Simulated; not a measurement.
# C14H8N2: single points with varied inputs

Aim: run C14H8N2 under a spread of inputs, and see what each costs and gives.

Computed with an electronic-structure code, Gaussian basis. Level: the settings change from run to run.

4 further runs of the same task are left out: 4 that didn't finish.

## (1) The molecule

An earlier PBE-D4/def2-SVP relaxation fixed the geometry.

SMILES `N#Cc1ccccc1-c1ccccc1C#N`, 24 atoms, charge 0, spin multiplicity 1.

Atoms are counted from 1 here; the program's logs count them from 0.

Bond lengths: N1–C2 1.174 Å, C2–C3 1.435 Å, C3–C4 1.414 Å, C3–C8 1.425 Å, C4–C5 1.398 Å, C4–H17 1.099 Å, C5–C6 1.403 Å, C5–H18 1.100 Å, C6–C7 1.401 Å, C6–H19 1.100 Å, C7–C8 1.409 Å, C7–H20 1.099 Å, C8–C9 1.485 Å, C9–C10 1.409 Å, C9–C14 1.425 Å, C10–C11 1.401 Å, C10–H21 1.099 Å, C11–C12 1.403 Å and more. Angles: N1–C2–C3 178.7°, C2–C3–C4 118.5°, C2–C3–C8 121.1°, C4–C3–C8 120.3°, C3–C4–C5 120.3°, C3–C4–H17 118.9°, C5–C4–H17 120.8°, C4–C5–C6 119.8°, C4–C5–H18 119.8°, C6–C5–H18 120.4°, C5–C6–C7 120.2°, C5–C6–H19 120.2°, C7–C6–H19 119.5°, C6–C7–C8 121.3°, C6–C7–H20 119.7°, C8–C7–H20 119.0°, C3–C8–C7 118.1°, C3–C8–C9 121.3° and more.

## (2) LC-wPBE/6-31G

Options: atoms shaken by 0.03 Å.

File in.yaml:

```yaml
crystal:
  periodic: [false, false, false]
  atoms:
    - {symbol: N, position_ang: [-0.621199, 2.052450, 2.799802]}
    - {symbol: C, position_ang: [-1.027308, 1.402116, 1.913421]}
    - {symbol: C, position_ang: [-1.552607, 0.577142, 0.838458]}
    - {symbol: C, position_ang: [-2.942531, 0.478678, 0.757896]}
    - {symbol: C, position_ang: [-3.557845, -0.261262, -0.328055]}
    - {symbol: C, position_ang: [-2.737530, -0.979322, -1.259832]}
    - {symbol: C, position_ang: [-1.361232, -0.883578, -1.054369]}
    - {symbol: C, position_ang: [-0.718192, -0.126022, 0.007199]}
    - {symbol: C, position_ang: [0.746424, -0.035009, 0.109324]}
    - {symbol: C, position_ang: [1.339340, -0.442142, 1.379379]}
    - {symbol: C, position_ang: [2.749653, -0.402238, 1.462946]}
    - {symbol: C, position_ang: [3.573949, -0.128193, 0.346968]}
    - {symbol: C, position_ang: [3.040124, 0.264137, -0.834890]}
    - {symbol: C, position_ang: [1.569144, 0.220135, -0.997458]}
    - {symbol: C, position_ang: [1.058098, 0.592985, -2.252760]}
    - {symbol: N, position_ang: [0.590905, 0.896769, -3.314001]}
    - {symbol: H, position_ang: [-3.644241, 1.103567, 1.392925]}
    - {symbol: H, position_ang: [-4.656507, -0.289991, -0.434408]}
    - {symbol: H, position_ang: [-3.191202, -1.593560, -2.034692]}
    - {symbol: H, position_ang: [-0.695714, -1.436381, -1.764964]}
    - {symbol: H, position_ang: [0.713690, -0.767796, 2.179164]}
    - {symbol: H, position_ang: [3.197758, -0.660842, 2.395637]}
    - {symbol: H, position_ang: [4.682697, -0.070703, 0.466138]}
    - {symbol: H, position_ang: [3.608535, 0.536315, -1.716456]}
basis:
  gaussian: {orbitals: 6-31G}
hamiltonian: {xc: {name: LC-wPBE}}
scf: {omitted_lower_state_checks: [starts]}
output: {forces: true}
```

Run with:

```sh
dft run in.yaml --threads 4 --pin off --events-out ev --progress --plain --max-ram 6963MiB
```

What it wrote (excerpt; [...] marks lines left out):

```text
Functional definition: LC-wPBE
  name "LC-wPBE"
  cite "Vydrov & Scuseria, J. Chem. Phys. 125, 234109 (2006) doi:10.1063/1.2409292"
  cite "Heyd & Scuseria, J. Chem. Phys. 120, 7274 (2004) doi:10.1063/1.1668634"
  cite "Ernzerhof & Perdew, J. Chem. Phys. 109, 3313 (1998) doi:10.1063/1.476928"
  cite "Perdew, Burke & Ernzerhof, Phys. Rev. Lett. 77, 3865 (1996) doi:10.1103/PhysRevLett.77.3865"
  parent pbe
[...]
2838 factors; their error is unknown
866 factors; integrals over basis functions are off by at most 1.2e-5 eV
[...]
mean field -17608.10116697 eV, -647.0857826864 hartree, gradient 5.9e-5 eV, S^2 0.000000; 0 other end points of the search recorded, 0 dependent functions left out
[...]
reference -17608.10116697 eV, -647.0857826866 hartree; 53, 53 occupied and 107, 107 virtual orbitals, 2838 factors
Total energy: -17608.10116697 eV, -647.0857826866 hartree
Atom 0 at    -0.621199     2.052450     2.799802 Å, force    -0.380117    -0.524134    -0.765890 eV/Å
Atom 1 at    -1.027308     1.402116     1.913421 Å, force     0.306603     0.307669     0.364617 eV/Å
Atom 2 at    -1.552607     0.577142     0.838458 Å, force    -0.632643     0.705637     2.000095 eV/Å
Atom 3 at    -2.942531     0.478678     0.757896 Å, force    -2.737055    -0.146467    -2.195442 eV/Å
Atom 4 at    -3.557845    -0.261262    -0.328055 Å, force     1.189879     0.172415     0.827477 eV/Å
[...]
Atom 8 at     0.746424    -0.035009     0.109324 Å, force     0.934185    -1.754311     1.212607 eV/Å
Atom 9 at     1.339340    -0.442142     1.379379 Å, force     1.911349     1.413530    -2.962242 eV/Å
Atom 10 at     2.749653    -0.402238     1.462946 Å, force    -1.563650    -0.608780    -0.523128 eV/Å
Atom 11 at     3.573949    -0.128193     0.346968 Å, force     1.210499     0.862586     1.362725 eV/Å
Atom 12 at     3.040124     0.264137    -0.834890 Å, force    -3.342847    -0.627777    -1.225044 eV/Å
Atom 13 at     1.569144     0.220135    -0.997458 Å, force     2.595740     0.596731     1.785883 eV/Å
Atom 14 at     1.058098     0.592985    -2.252760 Å, force    -2.160600     1.138439    -4.162239 eV/Å
Atom 15 at     0.590905     0.896769    -3.314001 Å, force     1.595005    -0.935366     3.310213 eV/Å
Atom 16 at    -3.644241     1.103567     1.392925 Å, force     1.279472    -0.977822    -0.579846 eV/Å
Atom 17 at    -4.656507    -0.289991    -0.434408 Å, force     0.707593     0.100012     0.205183 eV/Å
Atom 18 at    -3.191202    -1.593560    -2.034692 Å, force     0.279901     0.217460     0.010589 eV/Å
Atom 19 at    -0.695714    -1.436381    -1.764964 Å, force    -0.564477     0.552377     0.798619 eV/Å
Atom 20 at     0.713690    -0.767796     2.179164 Å, force    -0.266818     0.000349     0.558591 eV/Å
Atom 21 at     3.197758    -0.660842     2.395637 Å, force     0.400869    -0.176631     0.566249 eV/Å
Atom 22 at     4.682697    -0.070703     0.466138 Å, force    -1.071318    -0.307171     0.048160 eV/Å
Atom 23 at     3.608535     0.536315    -1.716456 Å, force     0.194545    -0.018772     0.167743 eV/Å
Dipole moment:     0.014461    -0.762374     0.138471 e Å
Checks for a lower state left out: starts
```

Wall time 3.1 s (4 threads of Intel Xeon 6975P-C, shared host).

Largest force 4.826 eV/Å, dipole 3.72 D.

## (3) B3LYP/6-31G

This run has finite nuclei.

File in.yaml:

```yaml
crystal:
  periodic: [false, false, false]
  atoms:
    - {symbol: N, position_ang: [-0.605540, 2.047775, 2.768363]}
    - {symbol: C, position_ang: [-1.032121, 1.378732, 1.902710]}
    - {symbol: C, position_ang: [-1.582488, 0.566582, 0.855719]}
    - {symbol: C, position_ang: [-2.988028, 0.508708, 0.714253]}
    - {symbol: C, position_ang: [-3.563099, -0.246022, -0.312631]}
    - {symbol: C, position_ang: [-2.739630, -0.950753, -1.204184]}
    - {symbol: C, position_ang: [-1.346447, -0.898261, -1.069312]}
    - {symbol: C, position_ang: [-0.738547, -0.147165, -0.044330]}
    - {symbol: C, position_ang: [0.739740, -0.114814, 0.093679]}
    - {symbol: C, position_ang: [1.352144, -0.433603, 1.321612]}
    - {symbol: C, position_ang: [2.745506, -0.421739, 1.464072]}
    - {symbol: C, position_ang: [3.564506, -0.085007, 0.375343]}
    - {symbol: C, position_ang: [2.984825, 0.238980, -0.855058]}
    - {symbol: C, position_ang: [1.579194, 0.226781, -1.006474]}
    - {symbol: C, position_ang: [1.023681, 0.596770, -2.276688]}
    - {symbol: N, position_ang: [0.592640, 0.900500, -3.325924]}
    - {symbol: H, position_ang: [-3.616410, 1.077075, 1.414463]}
    - {symbol: H, position_ang: [-4.657446, -0.284619, -0.416533]}
    - {symbol: H, position_ang: [-3.184198, -1.549334, -2.013156]}
    - {symbol: H, position_ang: [-0.710162, -1.461943, -1.766419]}
    - {symbol: H, position_ang: [0.719379, -0.710557, 2.176790]}
    - {symbol: H, position_ang: [3.193590, -0.680683, 2.434912]}
    - {symbol: H, position_ang: [4.658995, -0.074091, 0.484282]}
    - {symbol: H, position_ang: [3.609946, 0.516690, -1.715490]}
basis:
  gaussian: {orbitals: 6-31G, nuclear_model: gaussian}
hamiltonian: {xc: {name: B3LYP}}
scf: {omitted_lower_state_checks: [starts]}
```

Launched as before.

What it wrote (excerpt; [...] marks lines left out):

```text
Functional definition: B3LYP
  name "B3LYP"
  cite "Stephens, Devlin, Chabalowski & Frisch, J. Phys. Chem. 98, 11623 (1994) doi:10.1021/j100096a001"
  cite "Becke, Phys. Rev. A 38, 3098 (1988) doi:10.1103/PhysRevA.38.3098"
  cite "Lee, Yang & Parr, Phys. Rev. B 37, 785 (1988) doi:10.1103/PhysRevB.37.785"
  cite "Vosko, Wilk & Nusair, Can. J. Phys. 58, 1200 (1980) doi:10.1139/p80-159"
[...]
2298 factors; integrals over basis functions are off by at most 2.3e-4 eV
[...]
mean field -17622.61483726 eV, -647.6191502320 hartree, gradient 3.4e-5 eV, S^2 0.000000; 0 other end points of the search recorded, 0 dependent functions left out
reference -17622.61516151 eV, -647.6191621479 hartree; 53, 53 occupied and 107, 107 virtual orbitals, 2298 factors
Total energy: -17622.61516151 eV, -647.6191621479 hartree
Checks for a lower state left out: starts
```

Wall time 2.7 s (4 threads of Intel Xeon 6975P-C, shared host).

## (4) PBE0-DH/6-31G*

Set apart from the defaults: multiplicity 3, density fitting with def2-universal-jkfit, a grid of angular degree 11, the search for lower states set to full.

Changes to in.yaml since step 3:

```diff
@@ -28,4 +28,6 @@
 basis:
-  gaussian: {orbitals: 6-31G, nuclear_model: gaussian}
-hamiltonian: {xc: {name: B3LYP}}
-scf: {omitted_lower_state_checks: [starts]}
+  gaussian: {orbitals: "6-31G*", fitting: {mean_field: def2-universal-jkfit}, final_grid: {core_spheres: 5, valence_spheres: 4, degree: 11}}
+magnetization: {spin_polarized: true, initial_magnetization: 2}
+hamiltonian: {xc: {name: PBE0-DH}}
+scf: {lower_state_search: full}
+output: {forces: true}
```

Same command.

What it wrote (excerpt; [...] marks lines left out):

```text
Functional definition: PBE0-DH
  name "PBE0-DH"
  cite "Brémond & Adamo, J. Chem. Phys. 135, 024106 (2011) doi:10.1063/1.3604569"
  cite "Perdew, Burke & Ernzerhof, Phys. Rev. Lett. 77, 3865 (1996) doi:10.1103/PhysRevLett.77.3865"
[...]
1348 factors; integrals over basis functions are off by at most 7.1e-2 eV
[...]
mean field -17592.35283119 eV, -646.5070420213 hartree, gradient 2.6e-6 eV, S^2 2.163239; 12 other end points of the search recorded, 0 dependent functions left out
16 core orbitals not correlated: weight in the atoms' cores, before any rotation towards them, 1.000 or more for the frozen orbitals, at most 0.000 for the correlated occupied ones
reference -17592.35286990 eV, -646.5070434436 hartree; 38, 36 occupied and 202, 204 virtual orbitals, 1348 factors
second order -70.13720076 eV of doubles, -0.00000000 eV of singles
[...]
Atom 14 at     1.023681     0.596770    -2.276688 Å, force    -0.578055     0.366214    -1.176325 eV/Å
Atom 15 at     0.592640     0.900500    -3.325924 Å, force     0.644166    -0.436596     1.461013 eV/Å
Atom 16 at    -3.616410     1.077075     1.414463 Å, force     0.358014    -0.369919    -0.409342 eV/Å
Atom 17 at    -4.657446    -0.284619    -0.416533 Å, force     0.644249     0.066217     0.114605 eV/Å
Atom 18 at    -3.184198    -1.549334    -2.013156 Å, force     0.287865     0.304456     0.511667 eV/Å
Atom 19 at    -0.710162    -1.461943    -1.766419 Å, force    -0.376020     0.351010     0.413573 eV/Å
Atom 20 at     0.719379    -0.710557     2.176790 Å, force     0.369020     0.194679    -0.475090 eV/Å
Atom 21 at     3.193590    -0.680683     2.434912 Å, force    -0.244316     0.114272    -0.553792 eV/Å
Atom 22 at     4.658995    -0.074091     0.484282 Å, force    -0.634879    -0.001672    -0.072460 eV/Å
Atom 23 at     3.609946     0.516690    -1.715490 Å, force    -0.358479    -0.167849     0.484993 eV/Å
Dipole moment:    -0.056783    -0.784168     0.154911 e Å
```

Wall time 2.3 min (4 threads of Intel Xeon 6975P-C, shared host); peak memory 1.4 GiB.

Largest force 4.394 eV/Å, dipole 3.85 D, ⟨S²⟩ 2.163. The spin excess of 0.16 shows a contaminated determinant.

## (5) All runs side by side

| level | charge | multiplicity | geometry | functions | energy (eV) | time |
| --- | --- | --- | --- | --- | --- | --- |
| LC-wPBE/6-31G | 0 | 1 | shaken | 160 | -17608.101 | 3.1 s |
| B3LYP/6-31G | 0 | 1 | relaxed | 160 | -17622.615 | 2.7 s |
| PBE0-DH/6-31G* | 0 | 3 | relaxed | 256 | -17601.120 | 2.3 min |

## (6) Outcome

```
quantity                    value
    runs                        3
quickest       B3LYP/6-31G, 2.7 s
 slowest  PBE0-DH/6-31G*, 2.3 min
```

In words: The runs differ in state or geometry as well as level, so their energies can't be set against each other. PBE0-DH/6-31G* took 51 times as long as B3LYP/6-31G. The jobs differ in tasks and options as well as level.
